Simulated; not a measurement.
# Al2O3: an energy map of one atom, part 2 of 2

This session takes Al2O3 and sets out to map the energy of atom 1 (Al) over a plane.

DFT r2SCAN, scalar-relativistic, plane waves, PAW. Earlier steps stand in the parts before.

## (8) At p = 0.450, q = -0.450

File input.yaml:

```yaml
crystal:
  lattice:
    - [2.8843249483, 0.0, 0.0]
    - [-1.4421624742, 2.497898678, 0.0]
    - [0.0, 0.0, 9.33675446]
  atoms:
    - { symbol: Al, position: [0.1740129116, 0.1273862925, 0.1017957107] }
    - { symbol: Al, position: [0.0, 0.0, 0.85000767] }
    - { symbol: O, position: [0.3333333333, 0.6666666667, 0.22231692] }
    - { symbol: O, position: [0.6666666667, 0.3333333333, 0.0] }
    - { symbol: O, position: [0.3333333333, 0.6666666667, 0.77768308] }
basis:
  ecutwfc: 500
kpoints:
  mp_grid: { grid: [12, 12, 4] }
hamiltonian:
  xc: r2scan
scf:
  occupations: { method: gaussian, width: 0.05 }
output:
  forces: true
  stress: true
  eigenvalues: true
  write_density: true
  write_potential: true
  elf: true
  volumetric_format: npy
```

On the command line:

```bash
$ dft run input.yaml --threads 1 --pin off --max-ram 2560MiB --backend cpu --events-out ev --progress --plain --runs-dir out
```

Log:

```text
Warning: RAYON_NUM_THREADS=1 ignored (pool sized by the plan → 1); use --threads N
Engine: dft, x86_64-unknown-linux-gnu
Pseudopotentials: kind: paw
Pseudopotential: Al, paw, valence charge 3, recommended cutoff 500 eV (meta_gga), Al.paw
Pseudopotential: O, paw, valence charge 6, recommended cutoff 500 eV (meta_gga), O.paw
Functional definition: r2SCAN
  parameter k0 = 0.174
  parameter k1 = 0.065
  parameter a1 = 4.9479
  exchange = r2scan_x(k0 = k0, k1 = k1, a1 = a1)
  correlation = r2scan_c
Crystal: 5 atoms, lattice volume = 67.269 Å³
Basis set: ecut = 500 eV, 1679 PW (Γ), exchange–correlation on 96×96×288 points (64 copies of the dense FFT grid, shifted against one another)
Bands: 17, of which v1, the nominal top of the filled ones, is band 12 counted from 1 (11 counted from 0)
Symmetry: 1 space group operations
Space group: P1 (ITA 1), of the structure as read, at distance tolerance 4.1e-5 Å
k-points: 292 of 576 (time reversal used)
Non-local potential: Al, projectors of the file, l = 0: 2, l = 1: 2, l = 2: 1
Non-local potential: O, projectors of the file, l = 0: 2, l = 1: 2, l = 2: 1
PAW form: soft (Blöchl's): semilocal exchange-correlation on the pseudo side does not see the compensation charge
PAW frozen core: Al, regenerated for the run's functional (the file was generated under x = pbe(κ = 0.804, μ = 0.2195149727645171), c = pbe(β = 0.06672455060314922))
PAW frozen core: O, regenerated for the run's functional (the file was generated under x = pbe(κ = 0.804, μ = 0.2195149727645171), c = pbe(β = 0.06672455060314922))
PAW one-centre angular grid: Al, 302 points (default); XC on 160 Gauss nodes
PAW one-centre angular grid: O, 302 points (default); XC on 160 Gauss nodes
Initial density: superposition of atomic densities (neutral atoms: chi_scale 0, normalization atom), corrected by the library's trained network
Initial wavefunctions: pseudopotential atomic-orbital guess
Functional: x = r2scan, c = r2scan; τ floored in thin density (d = 2e-4 eV/Å³)
SCF iter   1: F=—  HF=-2790.144620 eV  |F-HF|=—  |Δ(HF+E_count)|=         —  Δρ=2.61e-2  dr2=1.31e0  dr2_τ=3.51e-1  ethr=1.77e-3  ⟨swp⟩=8.4  Hψ=37460  notcnv=0
preconditioner: auto → none  [insulator: Δε(μ)=2.078 eV  Ē_g=16.846 eV  σ=0.050 eV  W_gap=1.00  n_scr=6 (ndim 8)  ℏωp=22.2 eV  f_vac=0.296  D(μ)=0.00/eV (n_scr^D=0)  ε∞_Penn≈2.7]
SCF iter   2: F=—  HF=-2790.452484 eV  |F-HF|=—  |Δ(HF+E_count)|=   3.08e-1  Δρ=5.60e-2  dr2=3.96e0  dr2_τ=2.19e-1  ethr=1.77e-3  ⟨swp⟩=4.3  Hψ=14390  notcnv=0  defer=292  recentre
preconditioner: auto → LDOS  [insulator: Δε(μ)=0.116 eV  Ē_g=14.781 eV  σ=0.050 eV  W_gap=0.90  n_scr=6 (ndim 8)  ℏωp=21.2 eV  f_vac=0.297  D(μ)=0.21/eV (n_scr^D=2)  ε∞_Penn≈3.1  β→1.0]
SCF iter   3: F=—  HF=-2790.101851 eV  |F-HF|=—  |Δ(HF+E_count)|=   3.51e-1  Δρ=1.43e-2  dr2=3.56e-1  dr2_τ=6.16e-3  ethr=1.77e-3  ⟨swp⟩=3.0  Hψ=12128  notcnv=0  defer=264
SCF iter   4: F=—  HF=-2790.020427 eV  |F-HF|=—  |Δ(HF+E_count)|=   8.14e-2  Δρ=3.74e-3  dr2=8.67e-3  dr2_τ=5.21e-4  ethr=1.48e-3  ⟨swp⟩=2.2  Hψ=8553  notcnv=0  defer=292
SCF iter   5: F=—  HF=-2790.020059 eV  |F-HF|=—  |Δ(HF+E_count)|=   3.68e-4  Δρ=1.93e-3  dr2=5.48e-3  dr2_τ=2.47e-4  ethr=3.61e-5  ⟨swp⟩=2.9  Hψ=12560  notcnv=0  defer=289
SCF iter   6: F=—  HF=-2790.019330 eV  |F-HF|=—  |Δ(HF+E_count)|=   7.28e-4  Δρ=8.97e-4  dr2=1.15e-3  dr2_τ=2.91e-5  ethr=2.28e-5  ⟨swp⟩=3.0  Hψ=8685  notcnv=0  defer=289
SCF iter   7: F=—  HF=-2790.019151 eV  |F-HF|=—  |Δ(HF+E_count)|=   1.79e-4  Δρ=2.26e-4  dr2=5.83e-5  dr2_τ=1.83e-6  ethr=4.78e-6  ⟨swp⟩=2.4  Hψ=6257  notcnv=0  defer=289
SCF iter   8: F=—  HF=-2790.019148 eV  |F-HF|=—  |Δ(HF+E_count)|=   2.90e-6  Δρ=6.34e-5  dr2=4.27e-6  dr2_τ=9.14e-8  ethr=2.43e-7  ⟨swp⟩=2.4  Hψ=7787  notcnv=0  defer=289
SCF iter   9: F=—  HF=-2790.019149 eV  |F-HF|=—  |Δ(HF+E_count)|=   3.43e-7  Δρ=1.19e-5  dr2=1.60e-7  dr2_τ=8.15e-9  ethr=1.78e-8  ⟨swp⟩=2.4  Hψ=8188  notcnv=0  defer=289
SCF iter  10: F=-2790.019149 eV  HF=-2790.019149 eV  |F-HF|=3.89e-8  |Δ(HF+E_count)|=   5.94e-9  Δρ=6.14e-6  dr2=4.66e-8  dr2_τ=2.50e-9  ethr=4.17e-10  ⟨swp⟩=20.8  Hψ=48769  notcnv=0
SCF 1 converged in 10 iterations: F = -2790.019149 eV  dr2 = 4.66e-8
WARN: The output density's exchange-correlation potential varies sharply where the density is thin. Do not read a vacuum level from v_tot or v_xc, or from such a field of the output density. On a cell that repeats whose density bears no net charge and no dipole along the vacuum's axis use v_es (v_loc + v_h of the components); under efield.dipole_correction with no amplitude use v_es + v_field, which holds any external_charges[].barrier, or the levels of the report's work_function block, which leave it out; under a non-zero efield.amplitude the vacuum is tilted and has no level; on a cell that repeats and bears such a dipole with no correction it is tilted too, and efield.dipole_correction with no amplitude gives each side of its ramp a level where efield: is served; in a cell that repeats whose density bears a net charge (total_charge, or a fill off its count) it is curved and has none; of a slab under crystal.periodic whose density bears no net charge use v_es, which has a level on each side, short of where the two are joined; of another it falls or rises all the way out and has none; of a slab beside external_charges read slab_vacuum_level instead, which it has where they leave it neutral. The grid or the basis barely resolves most such structure, and the values can differ between equally converged runs; as a rule a tighter scf.convergence.dr2_threshold does not remove it. Where the density itself ripples (under the LDA too) a higher basis.ecutwfc lessens it. The files hold the spikes' plane waves up to the density's cutoff. Files: v_tot_of_output_density and the like, and their columns of v_z.tsv (output.write_potential); v_xc_of_output_density and the like, and their columns of v_comp_z.tsv (output.write_potential_components). Measured: with its Gaussian average of σ = 0.25 Å subtracted twice, the exchange-correlation potential is over 0.1 eV at 2924 of the grid points where the equally averaged density (valence and model cores) is under 1e-3 e/Å³, and 2.26 eV at the most among them, at an averaged density of 3.0e-4 e/Å³. The input density's (outcome.potential() and, of a run that writes arrays, v_tot and v_xc) is over 0.1 eV, so measured, at 2924 points of its own thin density, 2.27 eV at the most. See output.write_potential in the manual, Limitations
SCF converged after 10 iterations
Free energy (F): -2790.019149 eV
Harris-Foulkes:  -2790.019149 eV  (|F-HF|=3.89e-8)
Internal energy: -2790.019142 eV  (E = F + TS)
E sigma→0 (E₀):  -2790.019145 eV
Entropy (-TS):   -0.000007 eV (-0.001 meV/atom)
Fermi energy:    4.762657 eV
--- Per-component energies (eV) ---
  E_band       = -137.439584
  E_kinetic    = 592.991926
  E_local      = -2708.784549  (includes V_loc(G=0)·N_el)
  E_nonlocal   = 161.317597
  E_hartree    = 1150.362967
  E_xc         = -299.379702
  E_vxc        = -388.502297  (∫ρ·V_xc dr)
  E_paw        = -1427.851594  (= ΣΔE_a)
  E_vpaw       = -119.532387  (= ΣTr[D̂ρ^β])
  E_aug_tail   = 0.002989  (compensation charges beyond the density's cutoff)
  E_vtau       = 24.341077  (kinetic-family band-sum trace: ∫τ·v_τ [+ j·A + Jᵃ·Aᵃ] dr)
  E_ewald      = -258.462736
  E_core_change = -0.216039  (= ΣΔE_core)
  E_smearing   = -0.000007  (= −TS)
  E_closure    = -0.000000  (closes the sum)
  Σ components = -2790.019149   (vs F -2790.019149, Δ=0.00e0)
--- Forces (eV/Å), atoms counted from 1 ---
  atom   1  Al    -4.84013288    -3.40635022    15.62888342
  atom   2  Al    -0.32854071    -0.37264661    -3.78571670
  atom   3  O     -0.04511889     1.28899442    -5.15163951
  atom   4  O      5.24689734     2.53280555    -7.73446905
  atom   5  O     -0.03309288    -0.04277951     1.04291650
  max |Σ_I F_I| component: 2.53e-5 eV/Å
--- Stress (GPa, compression-positive) ---
       10.525657       7.040035      -9.920311
        7.040048       2.848197       0.115855
       -9.920383       0.115879      16.360215
  P = ⅓ Tr σ = 9.9114 GPa (99.114 kbar)
--- Band table (eV; the first three rows and the last of 292) ---
  k-point 0: bands = ["-21.2916", "-18.9194", "-13.6786", "-5.9735", "-3.7747", "-2.9285", "-1.8374", "-1.8177", "-1.7927", "1.7843", "3.6934", "4.6570", "4.8547", "7.9344", "11.1445", "11.8266", "13.7057"]
  k-point 1: bands = ["-21.2916", "-18.9194", "-13.6786", "-5.9740", "-3.7748", "-2.9285", "-1.8373", "-1.8149", "-1.7926", "1.7750", "3.6936", "4.6614", "4.8663", "7.9244", "11.0337", "11.9887", "13.7054"]
  k-point 2: bands = ["-21.2916", "-18.9194", "-13.6785", "-5.9744", "-3.7748", "-2.9285", "-1.8373", "-1.8122", "-1.7925", "1.7659", "3.6937", "4.6653", "4.8784", "7.9142", "10.9508", "12.1267", "13.7051"]
  k-point 291: bands = ["-19.9934", "-18.1999", "-12.8361", "-7.7765", "-6.2943", "-4.2726", "-3.7572", "-2.4114", "-1.5265", "0.5020", "2.5873", "3.7490", "6.4350", "9.7358", "10.8889", "12.5074", "13.9630"]
```

Run time: 1.7 min. Hardware: 1 thread of Oxide Virtual Turin-like (Zen 5), shared host; peak memory 0.84 GiB.

Density in a lattice plane of the grid's cell (edges 2.88 and 9.34 Å, at 0.667 of the third edge), which holds O.

Values in e/Å³, 12 rows by 6 columns:
```
0.22 0.15 0.15 0.15 0.22 0.30
0.36 1.41 2.98 1.41 0.36 0.15
0.35 2.58 6.40 2.59 0.35 0.12
0.04 0.14 0.23 0.14 0.04 0.02
0.00 0.00 0.01 0.00 0.00 0.00
0.00 0.00 0.00 0.00 0.00 0.00
0.00 0.00 0.01 0.00 0.00 0.00
0.04 0.13 0.22 0.13 0.04 0.02
0.28 2.50 6.18 2.52 0.28 0.08
0.31 1.33 2.75 1.31 0.30 0.14
0.21 0.21 0.23 0.20 0.20 0.24
0.42 0.14 0.08 0.13 0.41 0.73
```
Columns run along the first of these edges and rows up along the second, over one cell in 6 and 12 even steps from the bottom left corner. Atoms in the plane (fractional): O at (0.33, 0.22), O at (0.33, 0.78).

ELF in the same plane.

Ten even steps from ' ' (0.00) to '@' (0.85):
```
++..      --##%%
..::----::..::--
==%%@@@@%%**..  
%%@@**++@@%%--..
##@@%%##@@%%::..
==%%@@@@@@**..  
..==****++::    
  ..::::..      
                
                
                
  ..::::..      
..==****++::    
==%%@@@@@@**    
**@@%%##@@%%::  
##@@**++@@%%::..
++%%%%%%%%**::..
..==++**==::....
--........::++**
**::    ..==%%%%
```
Columns run along the first of these edges and rows up along the second, over one cell in 8 and 20 even steps from the bottom left corner. Atoms in the plane (fractional): O at (0.33, 0.22), O at (0.33, 0.78).

Both are smooth fields of the valence electrons: close to the nuclei they are not physical.

Maxima of ELF outside the ion cores: 0.87 on the O–Al line, 0.7 Å from O; 0.86 beside O, off the lines to its neighbours, 0.7 Å from O; 0.84 in the shell around O, 0.6 Å from O.

## (9) p = 0.450, q = 0.000

input.yaml, as its differences from that of step 8:

```diff
@@ -6,3 +6,3 @@
   atoms:
-    - { symbol: Al, position: [0.1740129116, 0.1273862925, 0.1017957107] }
+    - { symbol: Al, position: [0.1740129116, 0.1273862925, 0.14999233] }
     - { symbol: Al, position: [0.0, 0.0, 0.85000767] }
@@ -23,5 +23 @@
   eigenvalues: true
-  write_density: true
-  write_potential: true
-  elf: true
-  volumetric_format: npy
```

On the command line:

```bash
$ dft run input.yaml --threads 1 --pin off --max-ram 2560MiB --backend cpu --events-out ev --progress --plain --runs-dir out
```

Log, cut to the lines that bear on the results:

```text
[...]
SCF converged after 8 iterations
Free energy (F): -2792.894841 eV
[...]
E sigma→0 (E₀):  -2792.894841 eV
Fermi energy:    4.187787 eV
[...]
--- Forces (eV/Å), atoms counted from 1 ---
  atom   1  Al     0.22876085    -6.54376287    -2.29105918
  atom   2  Al    -0.08430904    -0.11248639    -0.00797719
  atom   3  O     -0.18569658     6.69621816     2.54028917
  atom   4  O      0.08269920     0.00167386    -0.64638784
  atom   5  O     -0.04147267    -0.04168240     0.40513753
[...]
--- Stress (GPa, compression-positive) ---
       -4.686039      -7.160063       0.331080
       -7.159962      17.211761      11.859468
        0.331017      11.859571       2.905814
  P = ⅓ Tr σ = 5.1438 GPa (51.438 kbar)
--- Band table (eV; the first three rows and the last of 292) ---
  k-point 0: bands = ["-18.2487", "-17.2178", "-16.1491", "-3.6793", "-0.7590", "-0.6333", "-0.0711", "0.0480", "0.4481", "0.9852", "1.0466", "1.2326", "6.9778", "9.7845", "9.9417", "11.3621"]
[...]
```

Wall time 78 s (1 thread of Oxide Virtual Turin-like (Zen 5), shared host); peak memory 0.84 GiB.

## (10) p = 0.450, q = 0.450

input.yaml, as its differences from that of step 9:

```diff
@@ -6,3 +6,3 @@
   atoms:
-    - { symbol: Al, position: [0.1740129116, 0.1273862925, 0.14999233] }
+    - { symbol: Al, position: [0.1740129116, 0.1273862925, 0.1981889493] }
     - { symbol: Al, position: [0.0, 0.0, 0.85000767] }
```

On the command line:

```bash
$ dft run input.yaml --threads 1 --pin off --max-ram 2560MiB --backend cpu --events-out ev --progress --plain --runs-dir out
```

Log, cut to the lines that bear on the results:

```text
Warning: RAYON_NUM_THREADS=1 ignored (pool sized by the plan → 1); use --threads N
[...]
Pseudopotentials: kind: paw
Pseudopotential: Al, paw, valence charge 3, recommended cutoff 500 eV (meta_gga), Al.paw
Pseudopotential: O, paw, valence charge 6, recommended cutoff 500 eV (meta_gga), O.paw
Functional definition: r2SCAN
[...]
Crystal: 5 atoms, lattice volume = 67.269 Å³
Basis set: ecut = 500 eV, 1679 PW (Γ), exchange–correlation on 96×96×288 points (64 copies of the dense FFT grid, shifted against one another)
Bands: 17, of which v1, the nominal top of the filled ones, is band 12 counted from 1 (11 counted from 0)
Symmetry: 1 space group operations
Space group: P1 (ITA 1), of the structure as read, at distance tolerance 4.1e-5 Å
k-points: 292 of 576 (time reversal used)
[...]
SCF converged after 9 iterations
Free energy (F): -2789.524096 eV
[...]
E sigma→0 (E₀):  -2789.524096 eV
Fermi energy:    5.033359 eV
[...]
--- Forces (eV/Å), atoms counted from 1 ---
  atom   1  Al     1.28238539   -15.36676998   -10.01376857
  atom   2  Al    -0.01731287    -0.03914949     2.70642471
  atom   3  O     -0.73711168    15.72467647     6.97096280
  atom   4  O     -0.48848432    -0.28421914     1.01628604
  atom   5  O     -0.03947916    -0.03449646    -0.67991701
[...]
--- Stress (GPa, compression-positive) ---
        6.385356     -22.110509       2.259877
      -22.110519      62.541495      10.314272
        2.259758      10.314405     -17.180908
  P = ⅓ Tr σ = 17.2486 GPa (172.486 kbar)
--- Band table (eV; the first three rows and the last of 292) ---
  k-point 0: bands = ["-20.3004", "-15.4531", "-13.2568", "-4.1259", "-3.8403", "-2.4449", "-0.1926", "2.0673", "2.0709", "2.6031", "4.3307", "4.4919", "5.5716", "9.0449", "10.3934", "12.8101"]
[...]
```

It took 72 s on 1 thread of Oxide Virtual Turin-like (Zen 5), shared host; peak memory 0.84 GiB.

## (11) Point p = -0.450, q = -0.225

input.yaml, as its differences from that of step 10:

```diff
@@ -6,3 +6,3 @@
   atoms:
-    - { symbol: Al, position: [0.1740129116, 0.1273862925, 0.1981889493] }
+    - { symbol: Al, position: [-0.1740129116, -0.1273862925, 0.1258940204] }
     - { symbol: Al, position: [0.0, 0.0, 0.85000767] }
```

On the command line:

```bash
$ dft run input.yaml --threads 1 --pin off --max-ram 2560MiB --backend cpu --events-out ev --progress --plain --runs-dir out
```

Log, cut to the lines that bear on the results:

```text
Warning: RAYON_NUM_THREADS=1 ignored (pool sized by the plan → 1); use --threads N
[...]
Pseudopotentials: kind: paw
Pseudopotential: Al, paw, valence charge 3, recommended cutoff 500 eV (meta_gga), Al.paw
Pseudopotential: O, paw, valence charge 6, recommended cutoff 500 eV (meta_gga), O.paw
Functional definition: r2SCAN
[...]
Crystal: 5 atoms, lattice volume = 67.269 Å³
Basis set: ecut = 500 eV, 1679 PW (Γ), exchange–correlation on 96×96×288 points (64 copies of the dense FFT grid, shifted against one another)
Bands: 17, of which v1, the nominal top of the filled ones, is band 12 counted from 1 (11 counted from 0)
Symmetry: 1 space group operations
Space group: P1 (ITA 1), of the structure as read, at distance tolerance 4.1e-5 Å
k-points: 292 of 576 (time reversal used)
[...]
SCF converged after 8 iterations
Free energy (F): -2791.893226 eV
[...]
E sigma→0 (E₀):  -2791.893226 eV
Fermi energy:    4.370527 eV
[...]
--- Forces (eV/Å), atoms counted from 1 ---
  atom   1  Al     7.17474197     4.03857076     2.34023607
  atom   2  Al     0.23882025     0.20273654    -1.74988774
  atom   3  O     -7.50813709    -3.60677684     1.03993982
  atom   4  O      0.04300158    -0.68159700    -2.46449759
  atom   5  O      0.05152355     0.04703347     0.83420879
[...]
--- Stress (GPa, compression-positive) ---
        9.751783       9.295340     -18.083403
        9.295268      -2.560672      -7.433393
      -18.083375      -7.433473      12.988817
  P = ⅓ Tr σ = 6.7266 GPa (67.266 kbar)
--- Band table (eV; the first three rows and the last of 292) ---
  k-point 0: bands = ["-19.7867", "-17.9594", "-15.1942", "-4.8624", "-2.0523", "-1.3558", "-1.0917", "-0.9347", "-0.7445", "1.3265", "2.0277", "2.8973", "5.8426", "8.8280", "10.6723", "11.5427"]
[...]
```

Wall time 63 s (1 thread of Oxide Virtual Turin-like (Zen 5), shared host); peak memory 0.84 GiB.

## (12) Point p = -0.450, q = 0.225

input.yaml, as its differences from that of step 11:

```diff
@@ -6,3 +6,3 @@
   atoms:
-    - { symbol: Al, position: [-0.1740129116, -0.1273862925, 0.1258940204] }
+    - { symbol: Al, position: [-0.1740129116, -0.1273862925, 0.1740906396] }
     - { symbol: Al, position: [0.0, 0.0, 0.85000767] }
```

On the command line:

```bash
$ dft run input.yaml --threads 1 --pin off --max-ram 2560MiB --backend cpu --events-out ev --progress --plain --runs-dir out
```

Log, cut to the lines that bear on the results:

```text
[...]
SCF converged after 8 iterations
Free energy (F): -2788.845626 eV
[...]
E sigma→0 (E₀):  -2788.845626 eV
Fermi energy:    4.885173 eV
[...]
--- Forces (eV/Å), atoms counted from 1 ---
  atom   1  Al    27.54549281    12.80601746   -13.92994464
  atom   2  Al     0.08980022     0.06367431     1.41617411
  atom   3  O    -27.77325234   -13.19106110    11.67963312
  atom   4  O      0.09868525     0.27973919     0.93880377
  atom   5  O      0.03935350     0.04169302    -0.10475076
[...]
--- Stress (GPa, compression-positive) ---
       65.302109      34.302661     -31.160732
       34.302553       5.767091     -16.055545
      -31.160911     -16.055668      -0.840866
  P = ⅓ Tr σ = 23.4094 GPa (234.094 kbar)
--- Band table (eV; the first three rows and the last of 292) ---
  k-point 0: bands = ["-18.9156", "-16.5192", "-14.8072", "-3.2784", "-2.1068", "-1.3515", "-0.9272", "1.1208", "1.1323", "1.7336", "2.4796", "2.8214", "6.9482", "9.7357", "9.9153", "11.7962"]
[...]
```

It took 55 s on 1 thread of Oxide Virtual Turin-like (Zen 5), shared host; peak memory 0.84 GiB.

## (13) p = -0.225, q = -0.450

input.yaml, as its differences from that of step 12:

```diff
@@ -6,3 +6,3 @@
   atoms:
-    - { symbol: Al, position: [-0.1740129116, -0.1273862925, 0.1740906396] }
+    - { symbol: Al, position: [-0.0870064558, -0.0636931462, 0.1017957107] }
     - { symbol: Al, position: [0.0, 0.0, 0.85000767] }
```

On the command line:

```bash
$ dft run input.yaml --threads 1 --pin off --max-ram 2560MiB --backend cpu --events-out ev --progress --plain --runs-dir out
```

Log, cut to the lines that bear on the results:

```text
[...]
SCF converged after 10 iterations
Free energy (F): -2790.871075 eV
[...]
E sigma→0 (E₀):  -2790.871074 eV
Entropy (-TS):   -0.000001 eV (-0.000 meV/atom)
Fermi energy:    4.638767 eV
[...]
--- Forces (eV/Å), atoms counted from 1 ---
  atom   1  Al     1.02377570     1.25737411    13.02950360
  atom   2  Al     0.23393715     0.21953439    -4.18766562
  atom   3  O     -0.88904394    -0.55034584    -5.76268050
  atom   4  O     -0.40404977    -0.95898485    -4.12915126
  atom   5  O      0.03538719     0.03242210     1.05003794
[...]
--- Stress (GPa, compression-positive) ---
       -2.284506       0.259523      -3.032949
        0.259521      -0.471682      -0.766986
       -3.032950      -0.767009       8.749367
  P = ⅓ Tr σ = 1.9977 GPa (19.977 kbar)
--- Band table (eV; the first three rows and the last of 292) ---
  k-point 0: bands = ["-21.2152", "-18.8839", "-13.5526", "-5.8107", "-3.6744", "-3.0074", "-1.8175", "-1.8092", "-1.7864", "2.0052", "4.0464", "4.5187", "4.7486", "8.0087", "11.2376", "12.0717"]
[...]
```

Wall time 1.7 min (1 thread of Oxide Virtual Turin-like (Zen 5), shared host); peak memory 0.84 GiB.

## (14) The scan collected

Energy above the undisturbed cell in eV/cell; points alike by symmetry are filled in, and a dash was not computed:

```csv
p \ q,-0.450,-0.225,0.000,0.225,0.450
-0.450,3.746,2.113,2.692,5.161,8.491
-0.225,3.135,–,–,–,–
0.000,2.960,–,0.000,–,1.989
0.225,–,–,–,–,–
0.450,3.987,–,1.112,–,4.482
```

Pressure in GPa:

```csv
p \ q,-0.450,-0.225,0.000,0.225,0.450
-0.450,8.5,6.7,12.5,23.4,34.9
-0.225,2.0,–,–,–,–
0.000,-0.2,–,-4.5,–,2.2
0.225,–,–,–,–,–
0.450,9.9,–,5.1,–,17.2
```

Gap on the mesh in eV:

| p \ q | -0.450 | -0.225 | 0.000 | 0.225 | 0.450 |
| --- | --- | --- | --- | --- | --- |
| -0.450 | 0.22 | 2.95 | 5.63 | 4.13 | 1.12 |
| -0.225 | 0.23 | – | – | – | – |
| 0.000 | 0.40 | – | 5.63 | – | 1.23 |
| 0.225 | – | – | – | – | – |
| 0.450 | 0.19 | – | 5.58 | – | 1.08 |

## (15) Results

The summary covers parts 1 to 2.

| quantity | value |
| --- | --- |
| highest point | 8.491 eV/cell at (p, q) = (-0.450, 0.450) |
| lowest point away from the origin | 1.112 eV/cell at (0.450, 0.000) |

No computed point lies below the origin. The gap on the mesh runs from 0.19 to 5.63 eV over the map. Where a structure here is layered, its layers are held mostly by dispersion, which this level lacks, so their spacing and the stiffness across them are unreliable there. Where forces pass 15 eV/Å atoms stand far too close, the PAW spheres overlap strongly and those numbers are rough.
